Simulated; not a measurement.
# FH4NOSSn: a spread of methods and bases, part 2 of 2

Gaussian basis; the settings change from run to run. Earlier steps stand in the parts before.

### Step 7. CCSD/def2-mTZVPP

Options: correlated electrons set to all, 2 DIIS vectors.

The input, in.yaml:

```yaml
crystal:
  periodic: [false, false, false]
  atoms:
    - {symbol: N, position_ang: [1.291560, 1.213853, -0.487896]}
    - {symbol: Sn, position_ang: [-0.071718, -0.133739, 0.041078]}
    - {symbol: O, position_ang: [0.931813, -1.790954, 0.164588]}
    - {symbol: F, position_ang: [-1.439572, -0.477803, -1.272315]}
    - {symbol: S, position_ang: [-1.333013, 0.508180, 1.943939]}
    - {symbol: H, position_ang: [1.897338, 0.900076, -1.235277]}
    - {symbol: H, position_ang: [0.909414, 2.118887, -0.727111]}
    - {symbol: H, position_ang: [0.374312, -2.568613, 0.250578]}
    - {symbol: H, position_ang: [-2.471735, 0.183712, 1.305318]}
basis:
  gaussian: {orbitals: def2-mTZVPP}
hamiltonian: {xc: {name: HF}}
correlation: {method: ccsd, electrons: all, diis_vectors: 2}
```

Started as:

```bash
dft run in.yaml --threads 4 --pin off --events-out ev --progress --plain --max-ram 10444MiB
```

What it wrote, cut to the lines that bear on the results:

```text
Functional definition: HF
  name "HF"
  cite "Fock, Z. Phys. 61, 126 (1930) doi:10.1007/BF01340294"
  parent pbe
[...]
1508 factors; integrals over basis functions are off by at most 9.3e-4 eV
[...]
mean field -22916.10273921 eV, -842.1512425737 hartree, gradient 1.1e-6 eV, S^2 0.000000; 0 other end points of the search recorded, 0 dependent functions left out
reference -22916.10273921 eV, -842.1512425737 hartree; 33, 33 occupied and 122, 122 virtual orbitals, 1508 factors
second order -28.48810134 eV of doubles, -0.00000000 eV of singles
cycle   1  -28.24019831 eV  change    2.5e-1 eV  update   1.3e-1
[...]
cycle  10  -29.06381973 eV  change    3.4e-5 eV  update   2.7e-5
Total energy: -22945.16655894 eV, -843.2193182485 hartree
```

It took 43 s on 4 threads of Arm Neoverse V1, shared host; peak memory 2 GiB.

T1 0.011.

### Step 8. PBE-QIDH/def2-TZVP

Options: atoms shaken by 0.08 Å, a grid of angular degree 11, relativity set to none, the search for lower states set to off.

The input, in.yaml:

```yaml
crystal:
  periodic: [false, false, false]
  atoms:
    - {symbol: N, position_ang: [1.201391, 1.207156, -0.583801]}
    - {symbol: Sn, position_ang: [-0.102220, -0.197300, 0.027871]}
    - {symbol: O, position_ang: [0.925942, -1.759041, 0.074257]}
    - {symbol: F, position_ang: [-1.431137, -0.405973, -1.454435]}
    - {symbol: S, position_ang: [-1.388063, 0.551063, 2.054201]}
    - {symbol: H, position_ang: [2.048088, 0.923225, -1.154519]}
    - {symbol: H, position_ang: [0.915856, 2.073438, -0.768233]}
    - {symbol: H, position_ang: [0.558445, -2.625360, 0.288836]}
    - {symbol: H, position_ang: [-2.420595, 0.138350, 1.114674]}
basis:
  gaussian: {orbitals: def2-TZVP, final_grid: {core_spheres: 5, valence_spheres: 4, degree: 11}}
hamiltonian: {xc: {name: PBE-QIDH}, pseudopotentials: {relativity: none}}
scf: {lower_state_search: off}
output: {forces: true}
```

Launched as before.

What it wrote, cut to the lines that bear on the results:

```text
Functional definition: PBE-QIDH
  name "PBE-QIDH"
  cite "Brémond, Sancho-García, Pérez-Jiménez & Adamo, J. Chem. Phys. 141, 031101 (2014) doi:10.1063/1.4890314"
  cite "Perdew, Burke & Ernzerhof, Phys. Rev. Lett. 77, 3865 (1996) doi:10.1103/PhysRevLett.77.3865"
[...]
1505 factors; integrals over basis functions are off by at most 1.2e-3 eV
[...]
mean field -22960.07076039 eV, -843.7670375494 hartree, gradient 8.4e-6 eV, S^2 0.000000; 0 other end points of the search recorded, 0 dependent functions left out
12 core orbitals not correlated: weight in the atoms' cores, before any rotation towards them, 1.000 or more for the frozen orbitals, at most 0.000 for the correlated occupied ones
reference -22960.07077421 eV, -843.7670380573 hartree; 21, 21 occupied and 171, 171 virtual orbitals, 1505 factors
second order -36.46013698 eV of doubles, -0.00000000 eV of singles
[...]
Atom 0 at     1.201391     1.207156    -0.583801 Å, force     2.627184    -5.329013     0.293016 eV/Å
Atom 1 at    -0.102220    -0.197300     0.027871 Å, force    -1.264086     2.423595    -0.679594 eV/Å
Atom 2 at     0.925942    -1.759041     0.074257 Å, force     0.554597    -1.556617     0.212727 eV/Å
Atom 3 at    -1.431137    -0.405973    -1.454435 Å, force     0.972653     0.078161     1.585763 eV/Å
Atom 4 at    -1.388063     0.551063     2.054201 Å, force    -0.774446    -1.463021    -3.342617 eV/Å
Atom 5 at     2.048088     0.923225    -1.154519 Å, force    -1.960340     0.465800     1.175394 eV/Å
Atom 6 at     0.915856     2.073438    -0.768233 Å, force    -1.409497     4.045572    -0.923814 eV/Å
Atom 7 at     0.558445    -2.625360     0.288836 Å, force     0.049589     0.561830    -0.106079 eV/Å
Atom 8 at    -2.420595     0.138350     1.114674 Å, force     1.204347     0.773692     1.785204 eV/Å
Dipole moment:     0.133362    -0.093461     0.183899 e Å
Checks for a lower state left out: starts, cluster_reference, orbital_swaps, neighbouring_geometries, increment
```

It took 8.5 s on 4 threads of Arm Neoverse V1, shared host; peak memory 0.66 GiB.

Largest force 5.949 eV/Å, dipole 1.18 D.

### Step 9. r2SCAN0/def2-TZVPD

Set apart from the defaults: unrestricted orbitals, D3(BJ) dispersion, the search for lower states set to light.

The input, in.yaml:

```yaml
crystal:
  periodic: [false, false, false]
  atoms:
    - {symbol: N, position_ang: [1.291560, 1.213853, -0.487896]}
    - {symbol: Sn, position_ang: [-0.071718, -0.133739, 0.041078]}
    - {symbol: O, position_ang: [0.931813, -1.790954, 0.164588]}
    - {symbol: F, position_ang: [-1.439572, -0.477803, -1.272315]}
    - {symbol: S, position_ang: [-1.333013, 0.508180, 1.943939]}
    - {symbol: H, position_ang: [1.897338, 0.900076, -1.235277]}
    - {symbol: H, position_ang: [0.909414, 2.118887, -0.727111]}
    - {symbol: H, position_ang: [0.374312, -2.568613, 0.250578]}
    - {symbol: H, position_ang: [-2.471735, 0.183712, 1.305318]}
basis:
  gaussian: {orbitals: def2-TZVPD}
magnetization: {spin_polarized: true, initial_magnetization: 0}
hamiltonian: {xc: {name: r2SCAN0}, dispersion: d3bj}
scf: {lower_state_search: light}
```

Launched as before.

What it wrote, cut to the lines that bear on the results:

```text
Warning: the engine holds no damping parameters fitted to this dispersion correction and functional, so the run takes those fitted to r2scan0 beside the three-body term, which d3bj leaves out (hamiltonian.dispersion, under Limitations)
Functional definition: r2SCAN0
  name "r2SCAN0"
  cite "Bursch, Neugebauer, Ehlert & Grimme, J. Chem. Phys. 156, 134105 (2022) doi:10.1063/5.0086040"
  cite "Furness, Kaplan, Ning, Perdew & Sun, J. Phys. Chem. Lett. 11, 8208 (2020) doi:10.1021/acs.jpclett.0c02405"
  cite "Furness, Kaplan, Ning, Perdew & Sun, J. Phys. Chem. Lett. 11, 9248 (2020) doi:10.1021/acs.jpclett.0c03077"
  parent r2scan
[...]
1567 factors; their error is unknown
[...]
mean field -22988.54326899 eV, -844.8133829410 hartree, gradient 2.5e-5 eV, S^2 0.000000; 0 other end points of the search recorded, 0 dependent functions left out
reference -22988.54329706 eV, -844.8133839728 hartree; 33, 33 occupied and 222, 222 virtual orbitals, 1567 factors
Total energy: -22988.61196279 eV, -844.8159073918 hartree
```

It took 13 s on 4 threads of Arm Neoverse V1, shared host; peak memory 1.1 GiB.

⟨S²⟩ 0.000.

### Step 10. PBE0/def2-SVPD

This run has atoms shaken by 0.03 Å, D3(BJ) with three-body dispersion, the search for lower states set to full.

The input, in.yaml:

```yaml
crystal:
  periodic: [false, false, false]
  atoms:
    - {symbol: N, position_ang: [1.306333, 1.212756, -0.551659]}
    - {symbol: Sn, position_ang: [0.013111, -0.128608, 0.083090]}
    - {symbol: O, position_ang: [0.886675, -1.776493, 0.130270]}
    - {symbol: F, position_ang: [-1.451432, -0.503554, -1.316049]}
    - {symbol: S, position_ang: [-1.304233, 0.460020, 1.885701]}
    - {symbol: H, position_ang: [1.916657, 0.924839, -1.208740]}
    - {symbol: H, position_ang: [0.945046, 2.079046, -0.748326]}
    - {symbol: H, position_ang: [0.350767, -2.628980, 0.257540]}
    - {symbol: H, position_ang: [-2.468101, 0.166300, 1.265361]}
basis:
  gaussian: {orbitals: def2-SVPD}
hamiltonian: {xc: {name: PBE0}, dispersion: d3bjatm}
scf: {lower_state_search: full}
output: {forces: true}
```

Same command.

What it wrote, cut to the lines that bear on the results:

```text
Functional definition: PBE0
  name "PBE0"
  cite "Adamo & Barone, J. Chem. Phys. 110, 6158 (1999) doi:10.1063/1.478522"
  cite "Perdew, Burke & Ernzerhof, Phys. Rev. Lett. 77, 3865 (1996) doi:10.1103/PhysRevLett.77.3865"
  parent pbe
[...]
1625 factors; integrals over basis functions are off by at most 1.2e-3 eV
[...]
mean field -22969.82251617 eV, -844.1254079642 hartree, gradient 2.6e-5 eV, S^2 0.000000; 0 other end points of the search recorded, 0 dependent functions left out
[...]
reference -22969.82256017 eV, -844.1254095812 hartree; 33, 33 occupied and 124, 124 virtual orbitals, 1625 factors
Total energy: -22970.00303876 eV, -844.1320420472 hartree
Atom 0 at     1.306333     1.212756    -0.551659 Å, force    -1.218980    -1.029071     3.309968 eV/Å
Atom 1 at     0.013111    -0.128608     0.083090 Å, force    -2.434744     1.110787    -2.096999 eV/Å
Atom 2 at     0.886675    -1.776493     0.130270 Å, force     0.339767    -4.396252     0.437993 eV/Å
Atom 3 at    -1.451432    -0.503554    -1.316049 Å, force     1.007683     0.327463     1.022693 eV/Å
Atom 4 at    -1.304233     0.460020     1.885701 Å, force    -0.601016     0.476507     1.234568 eV/Å
Atom 5 at     1.916657     0.924839    -1.208740 Å, force     2.722105    -1.272757    -2.867544 eV/Å
Atom 6 at     0.945046     2.079046    -0.748326 Å, force    -1.049599     2.689807    -0.546283 eV/Å
Atom 7 at     0.350767    -2.628980     0.257540 Å, force     1.174604     2.161741    -0.308420 eV/Å
Atom 8 at    -2.468101     0.166300     1.265361 Å, force     0.060181    -0.068225    -0.185977 eV/Å
Dipole moment:     0.163044     0.140299     0.191821 e Å
```

It took 3.3 s on 4 threads of Arm Neoverse V1, shared host; peak memory 0.46 GiB.

Largest force 4.431 eV/Å, dipole 1.38 D.

### Step 11. The runs in one table

```tsv
level	charge	multiplicity	geometry	functions	energy (eV)	time
wPBEh/def2-TZVPP	-1	2	relaxed	241	-22982.588	18 s
revPBE/def2-mTZVP	0	3	shaken	132	-22983.523	8 s
r2SCAN0/def2-SVP	0	1	shaken	106	-22970.659	1.6 s
CCSD(T)/def2-mTZVP	0	1	relaxed	132	-22940.268	20 s
PBE0/def2-mTZVPP	0	1	relaxed	155	-22981.053	9 s
CCSD/def2-mTZVPP	0	1	relaxed	155	-22945.167	43 s
PBE-QIDH/def2-TZVP	0	1	shaken	204	-22972.224	8.5 s
r2SCAN0/def2-TZVPD	0	1	relaxed	255	-22988.612	13 s
PBE0/def2-SVPD	0	1	shaken	157	-22970.003	3.3 s
```

### Step 12. Outcome

The summary covers parts 1 to 2.

| quantity | value |
| --- | --- |
| runs | 9 |
| quickest | r2SCAN0/def2-SVP, 1.6 s |
| slowest | CCSD/def2-mTZVPP, 43 s |
| spread of total energies, same state and geometry | 48.3 eV |

CCSD/def2-mTZVPP took 28 times as long as r2SCAN0/def2-SVP. The jobs differ in tasks and options as well as level. The totals spread over 48 eV; they can't be compared across methods or bases. At the PBE0-D4/def2-TZVP geometry and in the same state, the sound runs without point charges leave forces up to 0.43 eV/Å (PBE0/def2-mTZVPP), against 17.1 eV/Å where the atoms were moved.
